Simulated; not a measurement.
# FeCo3: convergence and cost, part 2 of 2

Aim, for FeCo3: sweep the functional.

DFT PBE, scalar-relativistic, plane waves, PAW for the base; runs at other levels say so in their headings and inputs. The steps go on from the part before. Steps at another level of theory say so in their titles or inputs.

### Step 5. Functional: r2SCAN

File input.yaml:

```yaml
crystal:
  lattice:
    - [3.53570262, 0.0, 0.0]
    - [0.0, 3.53570262, 0.0]
    - [0.0, 0.0, 3.53570262]
  atoms:
    - { symbol: Fe, position: [0.0, 0.0, 0.0], spin: 2.88 }
    - { symbol: Co, position: [0.5, 0.5, 0.0], spin: 1.85 }
    - { symbol: Co, position: [0.5, 0.0, 0.5], spin: 1.85 }
    - { symbol: Co, position: [0.0, 0.5, 0.5], spin: 1.85 }
basis:
  ecutwfc: 500
kpoints:
  mp_grid: { grid: [12, 12, 12] }
hamiltonian:
  xc: r2scan
scf:
  occupations: { method: gaussian, width: 0.1 }
output:
  forces: true
  stress: true
  eigenvalues: true
  populations: true
magnetization:
  spin_polarized: true
```

Started as:

```bash
dft run input.yaml --threads 1 --pin off --max-ram 2560MiB --backend cpu --events-out ev --progress --plain --runs-dir out
```

The log of the run:

```text
Warning: RAYON_NUM_THREADS=1 ignored (pool sized by the plan → 1); use --threads N
Engine: dft, x86_64-unknown-linux-gnu
Pseudopotentials: kind: paw
Pseudopotential: Fe, paw, valence charge 16, recommended cutoff 500 eV (meta_gga), Fe.paw
Pseudopotential: Co, paw, valence charge 17, recommended cutoff 500 eV (meta_gga), Co.paw
Functional definition: r2SCAN
  parameter k0 = 0.174
  parameter k1 = 0.065
  parameter a1 = 4.9479
  exchange = r2scan_x(k0 = k0, k1 = k1, a1 = a1)
  correlation = r2scan_c
Crystal: 4 atoms, lattice volume = 44.201 Å³
Basis set: ecut = 500 eV, 1141 PW (Γ), exchange–correlation on 108×108×108 points (64 copies of the dense FFT grid, shifted against one another)
Bands: 46, of which v1, the nominal top of the filled ones, is band 34 counted from 1 (33 counted from 0)
Symmetry: 48 space group operations
Space group: Pm-3m (ITA 221), of the structure as read, at distance tolerance 3.5e-5 Å
Magnetic group: BNS 221.92 (UNI 1594), of the structure as read, at distance tolerance 3.5e-5 Å
k-points: 84 of 1728
Non-local potential: Fe, projectors of the file, l = 0: 3, l = 1: 2, l = 2: 3, l = 3: 1
Non-local potential: Co, projectors of the file, l = 0: 3, l = 1: 2, l = 2: 3, l = 3: 1
PAW form: soft (Blöchl's): semilocal exchange-correlation on the pseudo side does not see the compensation charge
PAW frozen core: Fe, regenerated for the run's functional (the file was generated under x = pbe(κ = 0.804, μ = 0.2195149727645171), c = pbe(β = 0.06672455060314922))
PAW frozen core: Co, regenerated for the run's functional (the file was generated under x = pbe(κ = 0.804, μ = 0.2195149727645171), c = pbe(β = 0.06672455060314922))
PAW one-centre angular grid: Fe, 590 points (default); XC on 160 Gauss nodes
PAW one-centre angular grid: Co, 590 points (default); XC on 160 Gauss nodes
Initial density: superposition of atomic densities (chi_scale 0.1, normalization cell)
Starting moments: Σ|m| = 8.43 μB on 4 of 4 sites
Initial wavefunctions: pseudopotential atomic-orbital guess
Functional: x = r2scan, c = r2scan; τ floored in thin density (d = 2e-4 eV/Å³)
SCF iter   1: F=—  HF=-19878.607185 eV  |F-HF|=—  |Δ(HF+E_count)|=         —  Δρ=1.05e-1 (↑1.47e-2 ↓1.05e-1)  dr2=3.64e0  dr2_τ=3.07e-2  dr2_m=9.35e-1  M=8.252 μB ∫|m|=8.610 μB  β_m=1.00  ethr=3.10e-3  ⟨swp⟩=5.9  Hψ=25906  notcnv=0  defer=51
Mixer restart at iter 1: flushing history
preconditioner: auto → Kerker (q_TF=auto, 2.924 Å⁻¹)  [metal: Δε(μ)=0.002 eV  Ē_g=9.373 eV  σ=0.100 eV  W_gap=0.01  n_scr=18 (ndim 8)  ℏωp=33.0 eV  f_vac=0.000  D(μ)=3.99/eV (n_scr^D=56)]
spin=Collinear: Kerker preconditioning applied to the charge; magnetization (m = ρ↑ − ρ↓) channel mixes plain (no charge-response kernel on spin).
SCF iter   2: F=—  HF=-19877.984993 eV  |F-HF|=—  |Δ(HF+E_count)|=   6.22e-1  Δρ=3.03e-2 (↑1.04e-2 ↓3.03e-2)  dr2=3.09e-1  dr2_τ=2.87e-2  dr2_m=1.09e-1  M=8.250 μB ∫|m|=9.015 μB  β_m=1.00  ethr=3.10e-3  ⟨swp⟩=2.6  Hψ=13275  notcnv=0  defer=750  κ⁻¹=1.0e0(r=1)
SCF iter   3: F=—  HF=-19879.065254 eV  |F-HF|=—  |Δ(HF+E_count)|=    1.08e0  Δρ=1.09e-2 (↑9.34e-3 ↓1.09e-2)  dr2=5.46e-2  dr2_τ=1.95e-3  dr2_m=1.69e-3  M=8.219 μB ∫|m|=9.198 μB  β_m=1.00  ethr=4.62e-4  ⟨swp⟩=2.2  Hψ=11714  notcnv=0  defer=752  κ⁻¹=2.7e-2(r=2)
SCF iter   4: F=—  HF=-19879.783604 eV  |F-HF|=—  |Δ(HF+E_count)|=         —  Δρ=3.11e-2 (↑1.06e-2 ↓3.11e-2)  dr2=1.86e-1  dr2_τ=2.16e-3  dr2_m=1.25e-1  M=8.604 μB ∫|m|=9.606 μB  β_m=1.00  ethr=8.15e-5  ⟨swp⟩=2.5  Hψ=13764  notcnv=0  defer=750
Mixer restart at iter 4: flushing history
SCF iter   5: F=—  HF=-19880.630463 eV  |F-HF|=—  |Δ(HF+E_count)|=   8.47e-1  Δρ=4.67e-2 (↑2.46e-2 ↓4.67e-2)  dr2=1.15e0  dr2_τ=3.43e-3  dr2_m=8.30e-2  M=8.249 μB ∫|m|=9.327 μB  β_m=1.00  ethr=7.46e-5  ⟨swp⟩=2.1  Hψ=14794  notcnv=0  defer=750
SCF iter   6: F=—  HF=-19880.560298 eV  |F-HF|=—  |Δ(HF+E_count)|=   7.02e-2  Δρ=1.63e-2 (↑1.19e-2 ↓1.63e-2)  dr2=2.33e-1  dr2_τ=1.12e-2  dr2_m=2.37e-3  M=8.215 μB ∫|m|=9.283 μB  β_m=1.00  ethr=7.46e-5  ⟨swp⟩=2.5  Hψ=16346  notcnv=0  defer=748  κ⁻¹=1.0e0(r=1)
SCF iter   7: F=—  HF=-19880.613917 eV  |F-HF|=—  |Δ(HF+E_count)|=   5.36e-2  Δρ=5.51e-3 (↑4.92e-3 ↓5.51e-3)  dr2=4.17e-2  dr2_τ=2.82e-4  dr2_m=8.15e-5  M=8.192 μB ∫|m|=9.250 μB  β_m=1.00  ethr=7.46e-5  ⟨swp⟩=2.0  Hψ=14812  notcnv=0  defer=749  κ⁻¹=5.2e-2(r=2)
SCF iter   8: F=—  HF=-19880.620964 eV  |F-HF|=—  |Δ(HF+E_count)|=   7.05e-3  Δρ=3.15e-3 (↑2.91e-3 ↓3.15e-3)  dr2=1.33e-2  dr2_τ=2.23e-4  dr2_m=3.44e-5  M=8.177 μB ∫|m|=9.226 μB  β_m=1.00  ethr=6.22e-5  ⟨swp⟩=1.6  Hψ=8772  notcnv=0  defer=749  κ⁻¹=1.9e-3(r=3)
SCF iter   9: F=—  HF=-19880.613897 eV  |F-HF|=—  |Δ(HF+E_count)|=   7.07e-3  Δρ=2.52e-3 (↑1.88e-3 ↓2.52e-3)  dr2=2.35e-3  dr2_τ=8.40e-5  dr2_m=8.10e-5  M=8.157 μB ∫|m|=9.193 μB  β_m=1.00  ethr=1.98e-5  ⟨swp⟩=2.0  Hψ=12976  notcnv=0  defer=751  κ⁻¹=6.7e-4(r=4)
SCF iter  10: F=—  HF=-19880.616621 eV  |F-HF|=—  |Δ(HF+E_count)|=   2.72e-3  Δρ=2.22e-3 (↑1.58e-3 ↓2.22e-3)  dr2=2.96e-3  dr2_τ=2.28e-5  dr2_m=8.07e-5  M=8.157 μB ∫|m|=9.192 μB  β_m=1.00  ethr=3.51e-6  ⟨swp⟩=2.0  Hψ=12757  notcnv=0  defer=750  κ⁻¹=4.7e-5(r=5)
SCF iter  11: F=—  HF=-19880.619012 eV  |F-HF|=—  |Δ(HF+E_count)|=   2.39e-3  Δρ=4.22e-4 (↑3.68e-4 ↓4.22e-4)  dr2=2.24e-4  dr2_τ=3.44e-6  dr2_m=1.13e-6  M=8.171 μB ∫|m|=9.211 μB  β_m=1.00  ethr=3.51e-6  ⟨swp⟩=2.0  Hψ=12801  notcnv=0  defer=749  κ⁻¹=1.8e-5(r=6)
SCF iter  12: F=—  HF=-19880.618883 eV  |F-HF|=—  |Δ(HF+E_count)|=   1.30e-4  Δρ=4.98e-4 (↑2.95e-4 ↓4.98e-4)  dr2=1.65e-4  dr2_τ=1.00e-6  dr2_m=9.55e-6  M=8.171 μB ∫|m|=9.213 μB  β_m=1.00  ethr=3.34e-7  ⟨swp⟩=2.0  Hψ=12738  notcnv=0  defer=749  κ⁻¹=1.4e-5(r=7)
SCF iter  13: F=—  HF=-19880.619192 eV  |F-HF|=—  |Δ(HF+E_count)|=   3.09e-4  Δρ=2.45e-4 (↑1.77e-4 ↓2.45e-4)  dr2=4.58e-5  dr2_τ=3.34e-7  dr2_m=1.48e-6  M=8.165 μB ∫|m|=9.204 μB  β_m=1.00  ethr=2.46e-7  ⟨swp⟩=2.0  Hψ=13358  notcnv=0  defer=749  κ⁻¹=2.6e-6(r=8)
SCF iter  14: F=—  HF=-19880.619213 eV  |F-HF|=—  |Δ(HF+E_count)|=   2.14e-5  Δρ=9.68e-5 (↑6.47e-5 ↓9.68e-5)  dr2=7.34e-6  dr2_τ=7.22e-8  dr2_m=2.31e-7  M=8.165 μB ∫|m|=9.205 μB  β_m=1.00  ethr=6.83e-8  ⟨swp⟩=2.0  Hψ=11778  notcnv=0  defer=749  κ⁻¹=5.3e-6(r=8)
SCF iter  15: F=—  HF=-19880.619232 eV  |F-HF|=—  |Δ(HF+E_count)|=   1.84e-5  Δρ=6.82e-5 (↑3.24e-5 ↓6.82e-5)  dr2=3.56e-6  dr2_τ=2.82e-8  dr2_m=1.84e-7  M=8.166 μB ∫|m|=9.206 μB  β_m=1.00  ethr=1.10e-8  ⟨swp⟩=2.0  Hψ=13120  notcnv=0  defer=749  κ⁻¹=6.1e-6(r=8)
SCF iter  16: F=—  HF=-19880.619231 eV  |F-HF|=—  |Δ(HF+E_count)|=   2.86e-7  Δρ=3.61e-5 (↑2.01e-5 ↓3.61e-5)  dr2=1.09e-6  dr2_τ=6.40e-9  dr2_m=4.69e-8  M=8.167 μB ∫|m|=9.206 μB  β_m=1.00  ethr=5.31e-9  ⟨swp⟩=2.4  Hψ=10647  notcnv=0  defer=749  κ⁻¹=8.1e-7(r=8)
SCF iter  17: F=—  HF=-19880.619231 eV  |F-HF|=—  |Δ(HF+E_count)|=   8.60e-8  Δρ=1.92e-5 (↑1.34e-5 ↓1.92e-5)  dr2=1.80e-7  dr2_τ=3.80e-9  dr2_m=8.34e-9  M=8.167 μB ∫|m|=9.206 μB  β_m=1.00  ethr=1.62e-9  ⟨swp⟩=2.0  Hψ=11557  notcnv=0  defer=749  κ⁻¹=3.3e-6(r=8)
SCF iter  18: F=—  HF=-19880.619232 eV  |F-HF|=—  |Δ(HF+E_count)|=   8.37e-7  Δρ=5.47e-6 (↑4.61e-6 ↓5.47e-6)  dr2=1.15e-8  dr2_τ=6.52e-10  dr2_m=2.29e-9  M=8.166 μB ∫|m|=9.206 μB  β_m=1.00  ethr=2.69e-10  ⟨swp⟩=2.2  Hψ=13491  notcnv=0  defer=749  κ⁻¹=9.9e-7(r=8)
SCF iter  19: F=—  HF=-19880.619232 eV  |F-HF|=—  |Δ(HF+E_count)|=   1.53e-7  Δρ=6.36e-6 (↑3.17e-6 ↓6.36e-6)  dr2=1.60e-8  dr2_τ=2.30e-10  dr2_m=2.94e-9  M=8.166 μB ∫|m|=9.206 μB  β_m=1.00  ethr=1.71e-11  ⟨swp⟩=2.0  Hψ=11768  notcnv=0  defer=749  κ⁻¹=1.5e-6(r=8)
SCF iter  20: F=-19880.619232 eV  HF=-19880.619232 eV  |F-HF|=4.95e-8  |Δ(HF+E_count)|=   2.22e-7  Δρ=9.60e-6 (↑2.94e-6 ↓9.60e-6)  dr2=6.30e-8  dr2_τ=2.44e-10  dr2_m=4.85e-9  M=8.166 μB ∫|m|=9.206 μB  ethr=1.71e-11  ⟨swp⟩=7.6  Hψ=33321  notcnv=0
SCF 1 converged in 20 iterations: F = -19880.619232 eV  dr2 = 6.30e-8
this state was not tested for a lower state beside it, because the mixer in use, unlike msr1, does not test its closes by its own steps (another_mixer; see scf.mixing.algorithm and scf.lower_state_search)
SCF converged after 20 iterations
Magnetization: 8.1663 μB (37.5832 up, 29.4168 down)
Absolute magnetization: 9.2106 μB (∫|ρ↑−ρ↓|, with the PAW one-centre terms)
Spin contamination: 0.2780 ħ² per cell (⟨S²⟩ above its minimum at these occupations)
Per-site moments (μB) at R_I (Å): [(2.9188433873427377, 1.0312992107801802), (1.9001206787072678, 1.0312992107801802), (1.900120678707268, 1.0312992107801802), (1.900120678707269, 1.0312992107801802)]
Free energy (F): -19880.619232 eV
Harris-Foulkes:  -19880.619232 eV  (|F-HF|=4.95e-8)
Internal energy: -19880.607802 eV  (E = F + TS)
E sigma→0 (E₀):  -19880.613517 eV
Entropy (-TS):   -0.011431 eV (-2.858 meV/atom)
Fermi energy:    18.737202 eV
--- Per-component energies (eV) ---
  E_band       = -1048.185188
  E_kinetic    = 1710.400839
  E_local      = -10623.712443  (includes V_loc(G=0)·N_el)
  E_nonlocal   = 1593.375009
  E_hartree    = 4459.194629
  E_xc         = -585.833342
  E_vxc        = -857.483709  (∫ρ·V_xc dr)
  E_paw        = -5951.810603  (= ΣΔE_a)
  E_vpaw       = -1845.421111  (= ΣTr[D̂ρ^β])
  E_aug_tail   = 0.000377  (compensation charges beyond the density's cutoff)
  E_vtau       = 56.255512  (kinetic-family band-sum trace: ∫τ·v_τ [+ j·A + Jᵃ·Aᵃ] dr)
  E_ewald      = -10481.047173
  E_core_change = -1.175094  (= ΣΔE_core)
  E_smearing   = -0.011431  (= −TS)
  E_closure    = 0.000000  (closes the sum)
  Σ components = -19880.619232   (vs F -19880.619232, Δ=0.00e0)
--- Forces (eV/Å), atoms counted from 1 ---
  atom   1  Fe    -0.00000000    -0.00000000    -0.00000000
  atom   2  Co     0.00000000     0.00000000     0.00000000
  atom   3  Co    -0.00000000    -0.00000000    -0.00000000
  atom   4  Co     0.00000000     0.00000000     0.00000000
  max |Σ_I F_I| component: 1.44e-28 eV/Å
--- Stress (GPa, compression-positive) ---
        0.244369      -0.000000       0.000000
       -0.000000       0.244369       0.000000
        0.000000       0.000000       0.244369
  P = ⅓ Tr σ = 0.2444 GPa (2.444 kbar)
--- Band table (eV; the first three rows and the last of 168) ---
  k-point 0 ↑: bands = ["-81.6384", "-81.5901", "-81.5901", "-73.9646", "-43.5905", "-43.5905", "-43.5905", "-43.3276", "-43.3276", "-43.3276", "-43.3172", "-43.3172", "-43.3172", "-38.6471", "-38.6471", "-38.6471", "9.2304", "12.5735", "12.5735", "12.6555", "13.3906", "13.3906", "13.3906", "15.3521", "15.3521", "15.3521", "16.1225", "16.1225", "16.8939", "16.9334", "16.9334", "17.5212", "17.5212", "17.5212", "17.6961", "17.6961", "17.6961", "21.0494", "21.0494", "21.0494", "28.0589", "28.0589", "28.1106", "33.4955", "33.4955", "33.4955"]
  k-point 1 ↑: bands = ["-81.6376", "-81.5909", "-81.5901", "-73.9646", "-43.5892", "-43.5892", "-43.5882", "-43.3282", "-43.3282", "-43.3278", "-43.3198", "-43.3179", "-43.3179", "-38.6476", "-38.6472", "-38.6472", "9.3253", "12.6062", "12.6222", "12.6969", "13.4210", "13.4270", "13.4270", "15.3153", "15.3806", "15.3806", "16.0896", "16.1352", "16.8581", "16.8910", "16.9126", "17.3615", "17.3615", "17.5213", "17.5909", "17.5909", "17.6962", "20.5378", "21.3382", "21.3382", "28.0788", "28.1082", "28.7210", "33.0992", "33.0992", "33.2034"]
  k-point 2 ↑: bands = ["-81.6355", "-81.5930", "-81.5901", "-73.9646", "-43.5854", "-43.5854", "-43.5816", "-43.3302", "-43.3302", "-43.3282", "-43.3269", "-43.3193", "-43.3193", "-38.6491", "-38.6475", "-38.6475", "9.6063", "12.6807", "12.7617", "12.8277", "13.5106", "13.5362", "13.5362", "15.2082", "15.4652", "15.4652", "15.9957", "16.1727", "16.7393", "16.7682", "16.8675", "16.8920", "16.8920", "17.4184", "17.4184", "17.5216", "17.6964", "19.3822", "22.0588", "22.0588", "28.1405", "28.1579", "30.2747", "31.9708", "31.9708", "32.4952"]
  k-point 83 ↓: bands = ["-78.5129", "-78.5129", "-78.5129", "-69.5205", "-40.6093", "-40.4572", "-40.4572", "-40.4572", "-40.3073", "-40.3073", "-40.2490", "-40.2490", "-40.2490", "-34.2487", "-34.2487", "-34.2487", "14.0708", "14.0750", "14.0750", "14.0750", "17.5735", "17.7111", "17.7111", "17.7111", "17.8817", "17.8817", "17.8817", "17.9220", "17.9220", "18.1532", "18.1532", "18.1532", "20.3448", "20.3448", "20.3448", "20.7574", "20.7574", "20.7574", "20.8899", "20.8899", "26.2711", "26.2711", "26.2711", "26.4775", "39.9221", "39.9221"]
--- Löwdin populations: 4 sites ---
  site symbol       q [e]    m [muB]
     0     Fe     15.7338     2.9363
     1     Co     16.7580     1.8842
     2     Co     16.7580     1.8842
     3     Co     16.7580     1.8842
  spilling = 0.014810 (of n_electrons = 67.000000)
```

Run time: 1.7 min. Hardware: 1 thread of Intel Xeon Platinum 8259CL at 2.50GHz (Skylake/Cascade Lake), shared host; peak memory 0.74 GiB.

Read-out: -4970.1534 eV/atom at zero smearing, pressure 0.24 GPa and no gap on the mesh. Site moments in spheres: Fe +2.92, Co +1.90 (×3) μB; cell moment 8.17 μB. The log warns that the state wasn't tested for a lower one.

### Step 6. The sweep of the functional side by side

The atoms stay where they are; pressure is positive in compression. Site moments are spin moments in atom-centred spheres that scale with the neighbour distance.

| functional | mesh | cutoff (eV) | gap on the mesh (eV) | pressure (GPa) | site moments (μB) | CPU time | time against the first |
| --- | --- | --- | --- | --- | --- | --- | --- |
| PBE | 12×12×12 | 420 | metal | 1.6 | Fe +2.61, Co +1.68 (×3) | 37 s | 1 |
| LDA | 12×12×12 | 420 | metal | -17.0 | Fe +2.52, Co +1.60 (×3) | 35 s | 0.92 |
| PBEsol | 12×12×12 | 420 | metal | -8.5 | Fe +2.59, Co +1.66 (×3) | 36 s | 0.96 |
| r2SCAN | 12×12×12 | 500 | metal | 0.2 | Fe +2.92, Co +1.90 (×3) | 1.7 min | 2.7 |

The times were taken beside other jobs on the same host; read them as orders of magnitude.

### Step 7. Summary of results

The summary covers parts 1 to 2.

| quantity | value |
| --- | --- |
| gap on the mesh (eV) by functional | PBE: metal; LDA: metal; PBEsol: metal; r2SCAN: metal |

In words: No run finds a gap on its mesh. Pressures at the fixed cell order as LDA, PBEsol, r2SCAN, PBE, and so would the relaxed volumes, smallest first. The largest site moment goes from 2.52 μB (LDA) to 2.92 μB (r2SCAN). Other magnetic orders or occupations could lie lower; they were not searched in full.
